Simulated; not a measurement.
# SnP3: structure types compared

2 trial structures of SnP3 are relaxed, then compared.

Method: DFT PBE, scalar-relativistic, plane waves, PAW.

### 1 Starting point

Symmetry: R-3m, No. 166, trigonal system. The conventional cell has a = 7.379 Å, b = 7.379 Å, c = 10.513 Å, α = 90.00°, β = 90.00°, γ = 120.00°. Sn (site symmetry 3m) has 6 P at 2.66 to 2.92 Å as nearest neighbours. P (site symmetry m) has 2 P at 2.22 Å and 2 Sn at 2.66 to 2.92 Å as nearest neighbours.

Structure file:

```xyz
8
Lattice="3.6893 2.1300 3.5042 -3.6893 2.1300 3.5042 0.0000 -4.2600 3.5042" Properties=species:S:1:pos:R:3 pbc="T T T"
Sn    0.0000    0.0000    2.7080
Sn    0.0000    0.0000    7.8045
P     1.9985   -1.1538    6.4771
P     0.0000    2.3076    6.4771
P    -1.9985   -1.1538    6.4771
P    -1.9985    1.1538    4.0354
P     1.9985    1.1538    4.0354
P     0.0000   -2.3076    4.0354
```

This is candidate A: structure reported for this formula (R-3m, No. 166).

### 2 Quick check of gap, pressure and forces (candidate A)

The input, input.yaml:

```yaml
crystal:
  lattice:
    - [3.6892503374, 2.1299896754, 3.50417]
    - [-3.6892503374, 2.1299896754, 3.50417]
    - [0.0, -4.2599793508, 3.50417]
  atoms:
    - { symbol: Sn, position: [0.2576, 0.2576, 0.2576] }
    - { symbol: Sn, position: [0.7424, 0.7424, 0.7424] }
    - { symbol: P, position: [0.7967, 0.255, 0.7967] }
    - { symbol: P, position: [0.7967, 0.7967, 0.255] }
    - { symbol: P, position: [0.255, 0.7967, 0.7967] }
    - { symbol: P, position: [0.2033, 0.745, 0.2033] }
    - { symbol: P, position: [0.745, 0.2033, 0.2033] }
    - { symbol: P, position: [0.2033, 0.2033, 0.745] }
basis:
  ecutwfc: 420
kpoints:
  mp_grid: { grid: [3, 3, 3] }
hamiltonian:
  xc: pbe
scf:
  occupations: { method: gaussian, width: 0.1 }
  lower_state_search: "off"
output:
  forces: true
  stress: true
  eigenvalues: true
```

Log (excerpt; [...] marks lines left out):

```text
[...]
SCF converged after 7 iterations
Free energy (F): -16582.684536 eV
[...]
E sigma→0 (E₀):  -16582.674110 eV
Entropy (-TS):   -0.020851 eV (-2.606 meV/atom)
Fermi energy:    8.950654 eV
[...]
--- Forces (eV/Å), atoms counted from 1 ---
  atom   1  Sn    -0.00000000    -0.00000000    -0.21394241
  atom   2  Sn     0.00000000     0.00000000     0.21394241
  atom   3  P      0.07481789    -0.04319613     0.01058451
  atom   4  P      0.00000000     0.08639225     0.01058451
  atom   5  P     -0.07481789    -0.04319613     0.01058451
  atom   6  P     -0.07481789     0.04319613    -0.01058451
  atom   7  P      0.07481789     0.04319613    -0.01058451
  atom   8  P     -0.00000000    -0.08639225    -0.01058451
[...]
--- Stress (GPa, compression-positive) ---
        2.626802       0.000000       0.000000
        0.000000       2.626802       0.000000
        0.000000      -0.000000       1.965108
  P = ⅓ Tr σ = 2.4062 GPa (24.062 kbar)
--- Band table (eV; the first three rows and the last of 6) ---
[...]
```

Run time: 4.2 s. Hardware: 1 thread of an x86-64 CPU, shared host; peak memory 0.45 GiB.

From the probe: pressure 2.4 GPa, largest force 0.21 eV/Å, gap on this mesh none (metal). The gap decides the next run's mesh: 9×9×9 points.

### 3 Relaxing cell and atoms (candidate A)

Changes to input.yaml since step 2:

```diff
@@ -17,3 +17,3 @@
 kpoints:
-  mp_grid: { grid: [3, 3, 3] }
+  mp_grid: { grid: [9, 9, 9] }
 hamiltonian:
@@ -22,3 +22,2 @@
   occupations: { method: gaussian, width: 0.1 }
-  lower_state_search: "off"
 output:
@@ -27 +26,6 @@
   eigenvalues: true
+relax:
+  adjacent_minimum: "off"
+  f_tol: 0.01
+  max_steps: 80
+  cell: { stress_tol: 0.05 }
```

Log:

```text
Warning: RAYON_NUM_THREADS=1 ignored (pool sized by the plan → 1); use --threads N
Engine: dft, x86_64-unknown-linux-gnu
Pseudopotentials: kind: paw
Pseudopotential: Sn, paw, valence charge 14, recommended cutoff 420 eV (normal), Sn.paw
Pseudopotential: P, paw, valence charge 5, recommended cutoff 420 eV (normal), P.paw
Functional definition: PBE
  parameter kappa = 0.804
  parameter beta = 0.06672455060314922
  exchange = pbe_x(kappa = kappa, mu = beta*pi^2/3)
  correlation = pbe_c(beta = beta)
Crystal: 8 atoms, lattice volume = 165.216 Å³
Basis set: ecut = 420 eV, 3245 PW (Γ), exchange–correlation on 80×80×80 points (8 copies of the dense FFT grid, shifted against one another)
Bands: 37, of which v1, the nominal top of the filled ones, is band 29 counted from 1 (28 counted from 0)
Symmetry: 12 space group operations
Space group: R-3m (ITA 166), of the structure as read, at distance tolerance 5.5e-5 Å
k-points: 85 of 729
Non-local potential: Sn, projectors of the file, l = 0: 2, l = 1: 2, l = 2: 2, l = 3: 2
Non-local potential: P, projectors of the file, l = 0: 2, l = 1: 2, l = 2: 2
PAW form: soft (Blöchl's): semilocal exchange-correlation on the pseudo side does not see the compensation charge
PAW one-centre angular grid: Sn, 590 points (default); XC on 64 Gauss nodes
PAW one-centre angular grid: P, 110 points (default); XC on 64 Gauss nodes
Initial density: superposition of atomic densities (neutral atoms: chi_scale 0, normalization atom), corrected by the library's trained network
Initial wavefunctions: pseudopotential atomic-orbital guess
Functional: x = pbe(κ = 0.804, μ = 0.2195149727645171), c = pbe(β = 0.06672455060314922)
SCF iter   1: F=—  HF=-16582.729551 eV  |F-HF|=—  |Δ(HF+E_count)|=         —  Δρ=2.20e-3  dr2=7.06e-3  ethr=1.77e-3  ⟨swp⟩=10.0  Hψ=17613  notcnv=0  defer=2
preconditioner: auto → Kerker (q_TF=auto, 2.292 Å⁻¹)  [metal: Δε(μ)=0.041 eV  Ē_g=13.820 eV  σ=0.100 eV  W_gap=0.23  n_scr=26 (ndim 8)  ℏωp=22.0 eV  f_vac=0.001  D(μ)=2.00/eV (n_scr^D=6)]
SCF iter   2: F=—  HF=-16582.726969 eV  |F-HF|=—  |Δ(HF+E_count)|=   2.58e-3  Δρ=1.30e-3  dr2=2.06e-3  ethr=1.22e-5  ⟨swp⟩=2.7  Hψ=6453  notcnv=0  defer=7
SCF iter   3: F=—  HF=-16582.727440 eV  |F-HF|=—  |Δ(HF+E_count)|=   4.71e-4  Δρ=4.89e-4  dr2=4.40e-4  ethr=3.55e-6  ⟨swp⟩=2.1  Hψ=5317  notcnv=0  defer=7
SCF iter   4: F=—  HF=-16582.727454 eV  |F-HF|=—  |Δ(HF+E_count)|=   1.44e-5  Δρ=2.19e-4  dr2=8.68e-5  ethr=7.59e-7  ⟨swp⟩=2.9  Hψ=5527  notcnv=0  defer=7
SCF iter   5: F=—  HF=-16582.727428 eV  |F-HF|=—  |Δ(HF+E_count)|=   2.57e-5  Δρ=4.23e-5  dr2=4.50e-6  ethr=1.50e-7  ⟨swp⟩=2.0  Hψ=5419  notcnv=0  defer=7
SCF iter   6: F=—  HF=-16582.727431 eV  |F-HF|=—  |Δ(HF+E_count)|=   2.85e-6  Δρ=1.89e-5  dr2=5.96e-7  ethr=7.76e-9  ⟨swp⟩=2.1  Hψ=4818  notcnv=0  defer=7
SCF iter   7: F=-16582.727431 eV  HF=-16582.727431 eV  |F-HF|=5.18e-9  |Δ(HF+E_count)|=   2.51e-8  Δρ=4.50e-6  dr2=4.69e-8  ethr=1.72e-10  ⟨swp⟩=12.0  Hψ=16722  notcnv=0
SCF 1 converged in 7 iterations: F = -16582.727431 eV  dr2 = 4.69e-8
relax step   1: F+E_penalty+E_count = -16582.72743130 eV  Δ(F+E_penalty+E_count) = +0.000e0 eV  max|allowed force component| = 1.568e-1 eV/Å  Δτ_max = 0.0000 Å  P = +2.653 GPa  Ω = 165.216 Å³  (7 SCF iters, dr2 threshold 1.00e-7 eV, accepted)
Crystal: 8 atoms, lattice volume = 177.244 Å³
Basis set: ecut = 420 eV, 3463 PW (Γ), exchange–correlation on 80×80×80 points (8 copies of the dense FFT grid, shifted against one another)
Initial density: handed on by an earlier stage of this run
Initial wavefunctions: those handed on with the density
iter 1 solved again at ethr=1.79e-5 eV; its pass at ethr=3.10e-3 eV (dr2=1.04e-2 eV) is discarded
SCF iter   1: F=—  HF=-16582.762975 eV  |F-HF|=—  |Δ(HF+E_count)|=         —  Δρ=2.72e-3  dr2=1.02e-2  ethr=1.79e-5  ⟨swp⟩=3.8  Hψ=22056  notcnv=0
preconditioner: auto → Kerker (q_TF=auto, 2.265 Å⁻¹)  [metal: Δε(μ)=0.047 eV  Ē_g=8.247 eV  σ=0.100 eV  W_gap=0.26  n_scr=32 (ndim 8)  ℏωp=17.2 eV  f_vac=0.004  D(μ)=1.85/eV (n_scr^D=6)]
SCF iter   2: F=—  HF=-16582.763146 eV  |F-HF|=—  |Δ(HF+E_count)|=   1.71e-4  Δρ=1.69e-3  dr2=4.28e-3  ethr=1.75e-5  ⟨swp⟩=1.0  Hψ=3148  notcnv=0
SCF iter   3: F=—  HF=-16582.763878 eV  |F-HF|=—  |Δ(HF+E_count)|=   7.32e-4  Δρ=2.43e-4  dr2=1.46e-4  ethr=7.38e-6  ⟨swp⟩=2.6  Hψ=4787  notcnv=0
SCF iter   4: F=—  HF=-16582.763970 eV  |F-HF|=—  |Δ(HF+E_count)|=   9.22e-5  Δρ=6.26e-5  dr2=1.35e-5  ethr=2.52e-7  ⟨swp⟩=2.0  Hψ=4775  notcnv=0
SCF iter   5: F=—  HF=-16582.763978 eV  |F-HF|=—  |Δ(HF+E_count)|=   7.86e-6  Δρ=2.12e-5  dr2=1.77e-6  ethr=2.33e-8  ⟨swp⟩=2.0  Hψ=5612  notcnv=0
SCF iter   6: F=-16582.763979 eV  HF=-16582.763979 eV  |F-HF|=3.93e-9  |Δ(HF+E_count)|=   9.19e-7  Δρ=6.69e-6  dr2=2.81e-7  ethr=1.38e-9  ⟨swp⟩=8.4  Hψ=14841  notcnv=0
SCF 2 converged in 6 iterations: F = -16582.763979 eV  dr2 = 2.81e-7
relax step   2: F+E_penalty+E_count = -16582.76397914 eV  Δ(F+E_penalty+E_count) = -3.655e-2 eV  max|allowed force component| = 1.023e-1 eV/Å  Δτ_max = 0.0308 Å  P = -0.854 GPa  Ω = 177.244 Å³  energy of the carried Pulay correction = -2.358e-3 eV  (6 SCF iters, dr2 threshold 8.00e-7 eV, accepted)
Crystal: 8 atoms, lattice volume = 173.582 Å³
Basis set: ecut = 420 eV, 3415 PW (Γ), exchange–correlation on 80×80×80 points (8 copies of the dense FFT grid, shifted against one another)
iter 1 solved again at ethr=3.20e-6 eV; its pass at ethr=3.10e-3 eV (dr2=1.86e-3 eV) is discarded
SCF iter   1: F=—  HF=-16582.782370 eV  |F-HF|=—  |Δ(HF+E_count)|=         —  Δρ=1.26e-3  dr2=1.89e-3  ethr=3.20e-6  ⟨swp⟩=2.6  Hψ=20210  notcnv=0
preconditioner: auto → Kerker (q_TF=auto, 2.273 Å⁻¹)  [metal: Δε(μ)=0.023 eV  Ē_g=8.305 eV  σ=0.100 eV  W_gap=0.13  n_scr=32 (ndim 8)  ℏωp=17.4 eV  f_vac=0.002  D(μ)=1.84/eV (n_scr^D=6)]
SCF iter   2: F=—  HF=-16582.782186 eV  |F-HF|=—  |Δ(HF+E_count)|=   1.84e-4  Δρ=7.42e-4  dr2=8.19e-4  ethr=3.20e-6  ⟨swp⟩=1.1  Hψ=3151  notcnv=0
SCF iter   3: F=—  HF=-16582.782120 eV  |F-HF|=—  |Δ(HF+E_count)|=   6.63e-5  Δρ=1.08e-4  dr2=4.36e-5  ethr=1.41e-6  ⟨swp⟩=2.2  Hψ=4379  notcnv=0
SCF iter   4: F=—  HF=-16582.782097 eV  |F-HF|=—  |Δ(HF+E_count)|=   2.26e-5  Δρ=3.88e-5  dr2=6.21e-6  ethr=7.52e-8  ⟨swp⟩=2.4  Hψ=5075  notcnv=0
SCF iter   5: F=-16582.782099 eV  HF=-16582.782099 eV  |F-HF|=2.88e-7  |Δ(HF+E_count)|=   1.61e-6  Δρ=1.47e-5  dr2=7.60e-7  ethr=1.38e-9  ⟨swp⟩=6.8  Hψ=17584  notcnv=0
SCF 3 converged in 5 iterations: F = -16582.782099 eV  dr2 = 7.60e-7
relax step   3: F+E_penalty+E_count = -16582.78209921 eV  Δ(F+E_penalty+E_count) = -1.812e-2 eV  max|allowed force component| = 4.609e-2 eV/Å  Δτ_max = 0.0333 Å  P = -0.013 GPa  Ω = 173.582 Å³  energy of the carried Pulay correction = -1.657e-3 eV  (5 SCF iters, dr2 threshold 8.00e-7 eV, accepted)
Crystal: 8 atoms, lattice volume = 173.144 Å³
Basis set: ecut = 420 eV, 3391 PW (Γ), exchange–correlation on 80×80×80 points (8 copies of the dense FFT grid, shifted against one another)
iter 1 solved again at ethr=1.22e-7 eV; its pass at ethr=3.10e-3 eV (dr2=7.06e-5 eV) is discarded
SCF iter   1: F=—  HF=-16582.782882 eV  |F-HF|=—  |Δ(HF+E_count)|=         —  Δρ=2.24e-4  dr2=8.31e-5  ethr=1.22e-7  ⟨swp⟩=3.4  Hψ=17184  notcnv=0
preconditioner: auto → Kerker (q_TF=auto, 2.274 Å⁻¹)  [metal: Δε(μ)=0.019 eV  Ē_g=8.311 eV  σ=0.100 eV  W_gap=0.11  n_scr=32 (ndim 8)  ℏωp=17.4 eV  f_vac=0.002  D(μ)=1.84/eV (n_scr^D=6)]
SCF iter   2: F=—  HF=-16582.782846 eV  |F-HF|=—  |Δ(HF+E_count)|=   3.51e-5  Δρ=1.33e-4  dr2=3.02e-5  ethr=1.22e-7  ⟨swp⟩=1.0  Hψ=3145  notcnv=0
SCF iter   3: F=—  HF=-16582.782844 eV  |F-HF|=—  |Δ(HF+E_count)|=   2.73e-6  Δρ=1.62e-5  dr2=6.17e-7  ethr=5.21e-8  ⟨swp⟩=2.0  Hψ=4293  notcnv=0
SCF iter   4: F=-16582.782844 eV  HF=-16582.782844 eV  |F-HF|=9.07e-9  |Δ(HF+E_count)|=   2.09e-7  Δρ=4.10e-6  dr2=5.55e-8  ethr=2.29e-10  ⟨swp⟩=9.4  Hψ=15991  notcnv=0
SCF 4 converged in 4 iterations: F = -16582.782844 eV  dr2 = 5.55e-8
relax step   4: F+E_penalty+E_count = -16582.78284395 eV  Δ(F+E_penalty+E_count) = -7.447e-4 eV  max|allowed force component| = 1.299e-2 eV/Å  Δτ_max = 0.0037 Å  P = +0.058 GPa  Ω = 173.144 Å³  energy of the carried Pulay correction = -1.573e-3 eV  (4 SCF iters, dr2 threshold 1.33e-7 eV, accepted)
Crystal: 8 atoms, lattice volume = 173.193 Å³
iter 1 solved again at ethr=1.46e-8 eV; its pass at ethr=3.10e-3 eV (dr2=8.48e-6 eV) is discarded
SCF iter   1: F=—  HF=-16582.782919 eV  |F-HF|=—  |Δ(HF+E_count)|=         —  Δρ=6.27e-5  dr2=1.08e-5  ethr=1.46e-8  ⟨swp⟩=3.0  Hψ=16896  notcnv=0
preconditioner: auto → Kerker (q_TF=auto, 2.274 Å⁻¹)  [metal: Δε(μ)=0.016 eV  Ē_g=8.309 eV  σ=0.100 eV  W_gap=0.09  n_scr=32 (ndim 8)  ℏωp=17.4 eV  f_vac=0.002  D(μ)=1.85/eV (n_scr^D=6)]
SCF iter   2: F=—  HF=-16582.782889 eV  |F-HF|=—  |Δ(HF+E_count)|=   2.98e-5  Δρ=3.55e-5  dr2=3.49e-6  ethr=1.46e-8  ⟨swp⟩=1.1  Hψ=3253  notcnv=0
SCF iter   3: F=—  HF=-16582.782889 eV  |F-HF|=—  |Δ(HF+E_count)|=   6.55e-7  Δρ=4.52e-6  dr2=4.73e-8  ethr=6.02e-9  ⟨swp⟩=2.0  Hψ=4195  notcnv=0
SCF iter   4: F=-16582.782889 eV  HF=-16582.782889 eV  |F-HF|=1.93e-10  |Δ(HF+E_count)|=   9.97e-9  Δρ=1.52e-6  dr2=9.81e-9  ethr=1.82e-11  ⟨swp⟩=7.9  Hψ=15801  notcnv=0
SCF 5 converged in 4 iterations: F = -16582.782889 eV  dr2 = 9.81e-9
relax step   5: F+E_penalty+E_count = -16582.78288874 eV  Δ(F+E_penalty+E_count) = -4.480e-5 eV  max|allowed force component| = 4.259e-3 eV/Å  Δτ_max = 0.0009 Å  P = +0.018 GPa  Ω = 173.193 Å³  energy of the carried Pulay correction = -1.582e-3 eV  (4 SCF iters, dr2 threshold 1.05e-8 eV, accepted)
Initial wavefunctions: pseudopotential atomic-orbital guess (no wavefunctions were taken with the density)
iter 1 solved again at ethr=9.61e-7 eV; its pass at ethr=3.10e-3 eV (dr2=5.57e-4 eV) is discarded
SCF iter   1: F=—  HF=-16582.784829 eV  |F-HF|=—  |Δ(HF+E_count)|=         —  Δρ=4.74e-5  dr2=5.14e-7  ethr=9.61e-7  ⟨swp⟩=4.2  Hψ=25501  notcnv=0
eigensolver tolerance schedule: the retry pair's looser diagonalisation over-reported the residual by 1084.38 of it (diagonalisation noise at 0.51 of the residual, at the tolerance the schedule requests for it); recorded, not acted on — ethr = c·dr2/N_el stays at c = 1.0e-1
SCF iter   2: F=—  HF=-16582.784804 eV  |F-HF|=—  |Δ(HF+E_count)|=   2.51e-5  Δρ=2.37e-5  dr2=1.24e-7  ethr=8.86e-10  ⟨swp⟩=3.8  Hψ=8158  notcnv=0
SCF iter   3: F=—  HF=-16582.784805 eV  |F-HF|=—  |Δ(HF+E_count)|=   8.56e-7  Δρ=7.15e-6  dr2=1.51e-8  ethr=2.14e-10  ⟨swp⟩=2.0  Hψ=4841  notcnv=0
SCF iter   4: F=—  HF=-16582.784805 eV  |F-HF|=—  |Δ(HF+E_count)|=   7.80e-8  Δρ=5.37e-7  dr2=5.56e-10  ethr=2.61e-11  ⟨swp⟩=2.0  Hψ=4910  notcnv=0
SCF iter   5: F=—  HF=-16582.784805 eV  |F-HF|=—  |Δ(HF+E_count)|=  4.22e-10  Δρ=1.52e-7  dr2=1.18e-10  ethr=1.00e-12  ⟨swp⟩=9.3  Hψ=16429  notcnv=0
SCF iter   6: F=-16582.784805 eV  HF=-16582.784805 eV  |F-HF|=3.64e-12  |Δ(HF+E_count)|=  8.73e-11  Δρ=5.53e-8  dr2=1.15e-11  ethr=1.00e-12  ⟨swp⟩=5.0  Hψ=10869  notcnv=0
SCF 6 converged in 6 iterations: F = -16582.784805 eV  dr2 = 1.15e-11
relax step   6: F+E_penalty+E_count = -16582.78480517 eV  Δ(F+E_penalty+E_count) = -1.916e-3 eV  max|allowed force component| = 4.108e-3 eV/Å  Δτ_max = 0.0000 Å  P = +0.031 GPa  Ω = 173.193 Å³  stress off target by 4.44e-2 GPa  SCF on the basis re-selected at this cell (its energy is not comparable with the rows above)  (6 SCF iters)
basis re-selected at this cell: Δ(F+E_penalty+E_count) = -1.916e-3 eV, ΔP = +0.013 GPa vs the last step (what re-selecting the basis moved, of the pressure what is left beyond the Pulay correction that the steps carried, after the strain that the cell walked since its last selection, with what the two solves' SCF thresholds leave and, on support functions, any second-order correction that the steps lacked; it is no measure of the basis error at this ecutwfc). This SCF's stress stands 4.44e-2 GPa from its target on what of the cell is left free (relax.cell.stress_tol is 5.00e-2 GPa) and its largest allowed force component is 4.11e-3 eV/Å (relax.f_tol is 1.00e-2 eV/Å): within both
SCF converged after 6 iterations
Free energy (F): -16582.784805 eV
Harris-Foulkes:  -16582.784805 eV  (|F-HF|=3.64e-12)
Internal energy: -16582.775574 eV  (E = F + TS)
E sigma→0 (E₀):  -16582.780190 eV
Entropy (-TS):   -0.009231 eV (-1.154 meV/atom)
Fermi energy:    8.314137 eV
--- Per-component energies (eV) ---
  E_band       = -183.807906
  E_kinetic    = 789.807736
  E_local      = -2607.705924  (includes V_loc(G=0)·N_el)
  E_nonlocal   = 138.435533
  E_hartree    = 1402.338593
  E_xc         = -1131.958455
  E_vxc        = -553.890802  (∫ρ·V_xc dr)
  E_paw        = -11688.308552  (= ΣΔE_a)
  E_vpaw       = -755.131760  (= ΣTr[D̂ρ^β])
  E_aug_tail   = 0.000018  (compensation charges beyond the density's cutoff)
  E_ewald      = -3485.384524
  E_smearing   = -0.009231  (= −TS)
  E_closure    = 0.000000  (closes the sum)
  Σ components = -16582.784805   (vs F -16582.784805, Δ=0.00e0)
--- Forces (eV/Å), atoms counted from 1 ---
  atom   1  Sn     0.00000000    -0.00000000     0.00105126
  atom   2  Sn    -0.00000000     0.00000000    -0.00105126
  atom   3  P     -0.00296660     0.00171277    -0.00410766
  atom   4  P      0.00000000    -0.00342554    -0.00410766
  atom   5  P      0.00296660     0.00171277    -0.00410766
  atom   6  P      0.00296660    -0.00171277     0.00410766
  atom   7  P     -0.00296660    -0.00171277     0.00410766
  atom   8  P     -0.00000000     0.00342554     0.00410766
  max |Σ_I F_I| component: 5.59e-17 eV/Å
--- Stress (GPa, compression-positive) ---
        0.024086       0.000000      -0.000000
        0.000000       0.024086      -0.000000
        0.000000      -0.000000       0.044373
  P = ⅓ Tr σ = 0.0308 GPa (0.308 kbar)
--- Band table (eV; the first three rows and the last of 85) ---
  k-point 0: bands = ["-13.4014", "-13.4014", "-13.3935", "-13.3935", "-13.3739", "-13.3739", "-13.3702", "-13.3697", "-13.3669", "-13.3669", "-6.2555", "-3.8885", "-3.8885", "-0.8599", "-0.8599", "-0.8382", "0.8024", "2.8285", "2.8285", "3.4931", "3.8769", "4.0419", "4.6312", "4.6312", "5.1310", "5.1310", "5.2243", "6.5593", "6.6763", "6.6763", "9.6418", "9.6418", "9.9928", "10.4744", "11.5929", "11.5929", "13.3668"]
  k-point 1: bands = ["-13.4012", "-13.4008", "-13.3937", "-13.3933", "-13.3737", "-13.3737", "-13.3702", "-13.3698", "-13.3672", "-13.3671", "-6.2204", "-3.9617", "-3.8773", "-1.1819", "-0.8815", "-0.4917", "0.8807", "2.7302", "2.8300", "3.5235", "3.5691", "4.1466", "4.6078", "4.8083", "4.9446", "5.0816", "5.4787", "6.4993", "6.6044", "6.9976", "9.7016", "9.8502", "10.1569", "10.6395", "11.3763", "11.6966", "13.1475"]
  k-point 2: bands = ["-13.4005", "-13.3992", "-13.3943", "-13.3929", "-13.3732", "-13.3731", "-13.3703", "-13.3699", "-13.3679", "-13.3677", "-6.1213", "-4.1593", "-3.8482", "-1.3939", "-0.9389", "-0.2667", "1.1432", "2.6049", "2.7945", "3.3392", "3.4625", "3.9202", "4.4250", "4.7994", "4.9721", "5.3193", "6.0050", "6.4181", "6.4882", "7.7025", "9.8188", "10.3846", "10.5589", "10.7669", "11.1025", "11.9638", "12.4520"]
  k-point 84: bands = ["-13.3930", "-13.3929", "-13.3918", "-13.3918", "-13.3729", "-13.3720", "-13.3717", "-13.3703", "-13.3701", "-13.3693", "-5.5086", "-4.1517", "-4.1065", "-1.7544", "-1.6366", "-0.4992", "-0.3339", "-0.0970", "3.9807", "4.6336", "4.6355", "5.4275", "5.7296", "5.9554", "6.8437", "7.0842", "7.4943", "7.5549", "8.7326", "9.0603", "9.0765", "9.1368", "9.1424", "9.1915", "9.5374", "10.4102", "10.4807"]
--- Relaxed structure (5 steps of the walk, 5 accepted, 1 SCFs on fresh bases) ---
  F+E_penalty+E_count = -16582.78480517 eV   max|allowed force component| = 4.108e-3 eV/Å   (the final SCF, on the basis selected at the relaxed cell)
  cell:  # Å, volume = 173.1933 Å³
    - [3.729456742453036, 2.153202854186325, 3.5945897168816625]
    - [-3.729456742453036, 2.153202854186325, 3.5945897168816625]
    - [1.6487362659483998e-17, -4.30640570837265, 3.5945897168816625]
  atoms:
    - { symbol: Sn, position: [0.2547480015190939, 0.2547480015190939, 0.2547480015190939] }
    - { symbol: Sn, position: [0.7452519984809061, 0.7452519984809061, 0.7452519984809061] }
    - { symbol: P, position: [0.7986273050616619, 0.2563160116395419, 0.7986273050616619] }
    - { symbol: P, position: [0.7986273050616619, 0.7986273050616619, 0.25631601163954193] }
    - { symbol: P, position: [0.2563160116395419, 0.7986273050616619, 0.7986273050616619] }
    - { symbol: P, position: [0.20137269493833804, 0.7436839883604582, 0.20137269493833806] }
    - { symbol: P, position: [0.7436839883604582, 0.20137269493833804, 0.20137269493833806] }
    - { symbol: P, position: [0.2013726949383381, 0.2013726949383381, 0.7436839883604581] }
```

Run time: 2.9 min. Hardware: 1 thread of an x86-64 CPU, shared host; peak memory 0.74 GiB.

Step by step:

| step | energy from step 1 (eV/cell) | largest force component (eV/Å) | pressure (GPa) | volume (Å³) |
| --- | --- | --- | --- | --- |
| 1 | 0.0000 | 0.1568 | 2.65 | 165.22 |
| 2 | -0.0365 | 0.1023 | -0.85 | 177.24 |
| 3 | -0.0547 | 0.0461 | -0.01 | 173.58 |
| 4 | -0.0554 | 0.0130 | 0.06 | 173.14 |
| 5 | -0.0555 | 0.0043 | 0.02 | 173.19 |
| 6 | -0.0574 | 0.0041 | 0.03 | 173.19 |

Step 1 is the start. Step 6 repeats the geometry before it on a plane-wave basis chosen anew for that cell, so its energy need not be comparable with the rows above.

Lengths and angles in the start's conventional setting:

|  | before | after | change |
| --- | --- | --- | --- |
| a (Å) | 7.379 | 7.459 | +1.1 % |
| b (Å) | 7.379 | 7.459 | +1.1 % |
| c (Å) | 10.513 | 10.784 | +2.6 % |
| volume (Å³/atom) | 20.65 | 21.65 | +4.8 % |
| shortest distance (Å) | 2.223 | 2.235 | +0.5 % |
| space group (0.01 Å) | R-3m | R-3m | same |

The run keeps the 12 symmetry operations of the start, so it could not have lowered the symmetry.

### 4 Candidate B: ReO3 type (Pm-3m, No. 221)

Symmetry: Pm-3m, No. 221, cubic system. Conventional cell: a = 4.530 Å, b = 4.530 Å, c = 4.530 Å, α = 90.00°, β = 90.00°, γ = 90.00°. Sn (site symmetry m-3m) is surrounded by 6 P at 2.26 Å. Around P (site symmetry 4/mmm) lie 2 Sn at 2.26 Å.

```xyz
4
Lattice="4.5297 0.0000 0.0000 0.0000 4.5297 0.0000 0.0000 0.0000 4.5297" Properties=species:S:1:pos:R:3 pbc="T T T"
Sn    0.0000    0.0000    0.0000
P     2.2648    0.0000    0.0000
P     0.0000    2.2648    0.0000
P     0.0000    0.0000    2.2648
```

(Part 1 of 3 ends here.)
